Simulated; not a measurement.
# ZnCl₂: one molecule under many settings, part 2 of 2

Gaussian basis; the settings change from run to run. The steps go on from the part before.

**7. r2SCANh/pcseg-2**

This run has unrestricted orbitals, D3(BJ) with three-body dispersion.

File in.yaml:

```yaml
crystal:
  periodic: [false, false, false]
  atoms:
    - {symbol: Cl, position_ang: [-1.711760, 0.814165, -0.855790]}
    - {symbol: Zn, position_ang: [-0.003517, -0.021153, -0.004295]}
    - {symbol: Cl, position_ang: [1.704277, -0.857812, 0.846785]}
basis:
  gaussian: {orbitals: pcseg-2}
magnetization: {spin_polarized: true, initial_magnetization: 0}
hamiltonian: {xc: {name: r2SCANh}, dispersion: d3bjatm}
output: {forces: true}
```

Started as:

```bash
> dft run in.yaml --threads 4 --pin off --events-out ev --progress --plain --max-ram 10444MiB
```

What it wrote:

```text
Functional definition: r2SCANh
  name "r2SCANh"
  cite "Bursch, Neugebauer, Ehlert & Grimme, J. Chem. Phys. 156, 134105 (2022) doi:10.1063/5.0086040"
  cite "Furness, Kaplan, Ning, Perdew & Sun, J. Phys. Chem. Lett. 11, 8208 (2020) doi:10.1021/acs.jpclett.0c02405"
  cite "Furness, Kaplan, Ning, Perdew & Sun, J. Phys. Chem. Lett. 11, 9248 (2020) doi:10.1021/acs.jpclett.0c03077"
  parent r2scan
  parameter a = 0.1
  parameter k0 = 0.174
  parameter k1 = 0.065
  parameter a1 = 4.9479
  exchange = (1 - a)*r2scan_x(k0 = k0, k1 = k1, a1 = a1) + a*exact_x
  correlation = r2scan_c
993 factors; their error is unknown
mean field evaluation 1: about -73464.8030 eV, gradient 3.1e1 eV
mean field evaluation 2: about -73458.3415 eV, gradient 6.2e1 eV
mean field evaluation 4: about -73467.5769 eV, gradient 1.3e0 eV
mean field evaluation 8: about -73467.7145 eV, gradient 1.3e-2 eV
mean field -73467.71454744 eV, -2699.8887114128 hartree, gradient 1.6e-5 eV, S^2 0.000000; 0 other end points of the search recorded, 0 dependent functions left out
the calculation of the forces begins
reference -73467.71455671 eV, -2699.8887117535 hartree; 32, 32 occupied and 92, 92 virtual orbitals, 993 factors
Total energy: -73467.73473709 eV, -2699.8894533688 hartree
Atom 0 at    -1.711760     0.814165    -0.855790 Å, force     0.192768    -0.093756     0.096149 eV/Å
Atom 1 at    -0.003517    -0.021153    -0.004295 Å, force    -0.000342    -0.001021    -0.000316 eV/Å
Atom 2 at     1.704277    -0.857812     0.846785 Å, force    -0.192425     0.094777    -0.095833 eV/Å
Dipole moment:     0.000161     0.000482     0.000149 e Å
```

Wall time 3.6 s (4 threads of Arm Neoverse V2, shared host); peak memory 0.39 GiB.

Largest force 0.235 eV/Å, dipole 0.00 D, ⟨S²⟩ 0.000.

**8. wB97X-V/def2-mTZVPP**

This run has atoms shaken by 0.03 Å, the search for lower states set to full.

File in.yaml:

```yaml
crystal:
  periodic: [false, false, false]
  atoms:
    - {symbol: Cl, position_ang: [-1.717816, 0.855313, -0.861262]}
    - {symbol: Zn, position_ang: [-0.020726, -0.062077, 0.044509]}
    - {symbol: Cl, position_ang: [1.680110, -0.857673, 0.811525]}
basis:
  gaussian: {orbitals: def2-mTZVPP}
hamiltonian: {xc: {name: wB97X-V}}
scf: {lower_state_search: full}
```

The command is unchanged.

What it wrote:

```text
Functional definition: wB97X-V
  name "wB97X-V"
  cite "Mardirossian & Head-Gordon, Phys. Chem. Chem. Phys. 16, 9904 (2014) doi:10.1039/C3CP54374A"
  cite "Becke, J. Chem. Phys. 107, 8554 (1997) doi:10.1063/1.475007"
  cite "Vydrov & Van Voorhis, J. Chem. Phys. 133, 244103 (2010) doi:10.1063/1.3521275"
  parameter omega = 0.3/bohr
  parameter cx = 0.167
  parameter cx1 = 0.603
  parameter cx2 = 1.194
  parameter css0 = 0.556
  parameter css1 = -0.257
  parameter cos0 = 1.219
  parameter cos1 = -1.850
  parameter b = 6.0
  parameter c = 0.01
  exchange = spin_sum(e_x_unif_sr(omega)*poly(b97_u_x, 1 - cx, cx1, cx2)) + cx*exact_x_sr(omega) + exact_x_lr(omega)
  correlation = spin_sum(e_c_pw_same_spin*poly(b97_u_same, css0, css1))
      + integral(e_c_pw_opposite_spin*poly(b97_u_opposite, cos0, cos1)) + vv10(b, c)
845 factors; integrals over basis functions are off by at most 2.8e-4 eV
170 factors; integrals over basis functions are off by at most 1.1e-5 eV
mean field evaluation 1: about -73458.3183 eV, gradient 3.5e1 eV
mean field evaluation 2: about -73458.3460 eV, gradient 3.5e1 eV
mean field evaluation 4: about -73460.2907 eV, gradient 5.0e0 eV
mean field evaluation 8: about -73460.3479 eV, gradient 4.3e-2 eV
mean field evaluation 16: about -73460.3479 eV, gradient 8.0e-5 eV
mean field evaluation 32: about -73460.3479 eV, gradient 6.3e-5 eV
mean field -73460.34793219 eV, -2699.6179932957 hartree, gradient 8.0e-5 eV, S^2 0.000000; 2 other end points of the search recorded, 0 dependent functions left out
reference -73460.34793065 eV, -2699.6179932392 hartree; 32, 32 occupied and 55, 55 virtual orbitals, 845 factors
Total energy: -73460.34793065 eV, -2699.6179932392 hartree
```

Wall time 3.6 s (4 threads of Arm Neoverse V2, shared host).

**9. B97/def2-TZVP**

This run has atoms shaken by 0.08 Å, density fitting with def2-universal-jkfit, a grid of angular degree 23.

File in.yaml:

```yaml
crystal:
  periodic: [false, false, false]
  atoms:
    - {symbol: Cl, position_ang: [-1.688669, 0.873135, -0.752647]}
    - {symbol: Zn, position_ang: [-0.068869, -0.016566, -0.071798]}
    - {symbol: Cl, position_ang: [1.712527, -0.803259, 0.906100]}
basis:
  gaussian: {orbitals: def2-TZVP, fitting: {mean_field: def2-universal-jkfit}, final_grid: {core_spheres: 8, valence_spheres: 7, degree: 23}}
hamiltonian: {xc: {name: B97}}
output: {forces: true}
```

Same command.

What it wrote:

```text
Functional definition: B97
  name "B97"
  cite "Becke, J. Chem. Phys. 107, 8554 (1997) doi:10.1063/1.475007"
  parameter cx = 0.1943
  parameter cx0 = 0.8094
  parameter cx1 = 0.5073
  parameter cx2 = 0.7481
  parameter css0 = 0.1737
  parameter css1 = 2.3487
  parameter css2 = -2.4868
  parameter cos0 = 0.9454
  parameter cos1 = 0.7471
  parameter cos2 = -4.5961
  exchange = spin_sum(e_x_unif_s*poly(b97_u_x, cx0, cx1, cx2)) + cx*exact_x
  correlation = spin_sum(e_c_pw_same_spin*poly(b97_u_same, css0, css1, css2))
      + integral(e_c_pw_opposite_spin*poly(b97_u_opposite, cos0, cos1, cos2))
520 factors; integrals over basis functions are off by at most 3.0e-1 eV
mean field evaluation 1: about -73460.4042 eV, gradient 4.2e1 eV
mean field evaluation 2: about -73454.9079 eV, gradient 8.8e1 eV
mean field evaluation 4: about -73462.9908 eV, gradient 2.2e0 eV
mean field evaluation 8: about -73462.9957 eV, gradient 1.1e-2 eV
mean field -73462.99573962 eV, -2699.7152984239 hartree, gradient 5.5e-5 eV, S^2 0.000000; 0 other end points of the search recorded, 0 dependent functions left out
the calculation of the forces begins
reference -73462.99576632 eV, -2699.7152994053 hartree; 32, 32 occupied and 90, 90 virtual orbitals, 520 factors
Total energy: -73462.99576632 eV, -2699.7152994053 hartree
Atom 0 at    -1.688669     0.873135    -0.752647 Å, force    -2.227559     1.154301    -1.019014 eV/Å
Atom 1 at    -0.068869    -0.016566    -0.071798 Å, force     3.046052    -1.452818     1.543531 eV/Å
Atom 2 at     1.712527    -0.803259     0.906100 Å, force    -0.818493     0.298517    -0.524516 eV/Å
Dipole moment:    -0.136611     0.007386    -0.138250 e Å
```

Wall time 0.65 s (4 threads of Arm Neoverse V2, shared host).

Largest force 3.711 eV/Å, dipole 0.93 D.

**10. PBE0/cc-pVTZ-DK**

Options: D3(BJ) dispersion.

File in.yaml:

```yaml
crystal:
  periodic: [false, false, false]
  atoms:
    - {symbol: Cl, position_ang: [-1.711760, 0.814165, -0.855790]}
    - {symbol: Zn, position_ang: [-0.003517, -0.021153, -0.004295]}
    - {symbol: Cl, position_ang: [1.704277, -0.857812, 0.846785]}
basis:
  gaussian: {orbitals: cc-pVTZ-DK}
hamiltonian: {xc: {name: PBE0}, dispersion: d3bj}
output: {forces: true}
```

Same command.

What it wrote:

```text
Functional definition: PBE0
  name "PBE0"
  cite "Adamo & Barone, J. Chem. Phys. 110, 6158 (1999) doi:10.1063/1.478522"
  cite "Perdew, Burke & Ernzerhof, Phys. Rev. Lett. 77, 3865 (1996) doi:10.1103/PhysRevLett.77.3865"
  parent pbe
  parameter a = 0.25
  parameter kappa = 0.804
  parameter beta = 0.06672455060314922
  exchange = (1 - a)*pbe_x(kappa = kappa, mu = beta*pi^2/3) + a*exact_x
  correlation = pbe_c(beta = beta)
915 factors; integrals over basis functions are off by at most 4.9e-4 eV
mean field evaluation 1: about -73979.1020 eV, gradient 4.0e1 eV
mean field evaluation 2: about -73974.7819 eV, gradient 8.5e1 eV
mean field evaluation 4: about -73981.4472 eV, gradient 1.8e0 eV
mean field evaluation 8: about -73981.4770 eV, gradient 1.5e-1 eV
mean field evaluation 16: about -73981.4770 eV, gradient 2.7e-5 eV
mean field -73981.47699891 eV, -2718.7691332636 hartree, gradient 2.5e-5 eV, S^2 0.000000; 0 other end points of the search recorded, 0 dependent functions left out
the calculation of the forces begins
reference -73981.47702786 eV, -2718.7691343275 hartree; 32, 32 occupied and 104, 104 virtual orbitals, 915 factors
Total energy: -73981.53783662 eV, -2718.7713690083 hartree
Relativity: scalar
Atom 0 at    -1.711760     0.814165    -0.855790 Å, force     0.223819    -0.108899     0.111632 eV/Å
Atom 1 at    -0.003517    -0.021153    -0.004295 Å, force    -0.000374    -0.001115    -0.000345 eV/Å
Atom 2 at     1.704277    -0.857812     0.846785 Å, force    -0.223445     0.110014    -0.111287 eV/Å
Dipole moment:     0.000151     0.000452     0.000140 e Å
```

It took 2.1 s on 4 threads of Arm Neoverse V2, shared host.

Largest force 0.273 eV/Å, dipole 0.00 D.

**11. All runs side by side**

| level | charge | multiplicity | geometry | functions | energy (eV) | time |
| --- | --- | --- | --- | --- | --- | --- |
| wB97/def2-TZVPD | 0 | 1 | relaxed | 143 | -73472.974 | 2.4 s |
| SPW92/aug-cc-pVDZ | 0 | 1 | relaxed, point charge | 113 | -73310.869 | 0.9 s |
| r2SCAN50/def2-TZVP | 0 | 3 | relaxed | 122 | -73458.343 | 77 s |
| HSE06/def2-mTZVP | 1 | 2 | relaxed | 77 | -73441.921 | 11 s |
| revPBE/aug-pcseg-2 | 0 | 3 | shaken | 181 | -73457.706 | 50 s |
| r2SCANh/pcseg-2 | 0 | 1 | relaxed | 124 | -73467.735 | 3.6 s |
| wB97X-V/def2-mTZVPP | 0 | 1 | shaken | 87 | -73460.348 | 3.6 s |
| B97/def2-TZVP | 0 | 1 | shaken | 122 | -73462.996 | 0.65 s |
| PBE0/cc-pVTZ-DK | 0 | 1 | relaxed | 136 | -73981.538 | 2.1 s |

**12. Summary of results**

What follows sums up all 2 parts.

| quantity | value |
| --- | --- |
| runs | 9 |
| quickest | B97/def2-TZVP, 0.65 s |
| slowest | r2SCAN50/def2-TZVP, 77 s |
| spread of total energies, same state and geometry | 513.8 eV |
| dipole, same state and geometry | 0.00 to 0.00 D |

**Reading.** r2SCAN50/def2-TZVP took 118 times as long as B97/def2-TZVP. The jobs differ in tasks and options as well as level. The totals spread over 514 eV; they can't be compared across methods or bases. Some of these runs are scalar-relativistic and others not, which shifts the totals of all-electron atoms past neon by eV; core potentials, where a basis has them, take the core out of the total altogether. At the PBE0-D4/def2-TZVP geometry and in the same state, runs without warnings or point charges leave forces up to 0.28 eV/Å (wB97/def2-TZVPD), against 3.7 eV/Å where the atoms were moved.
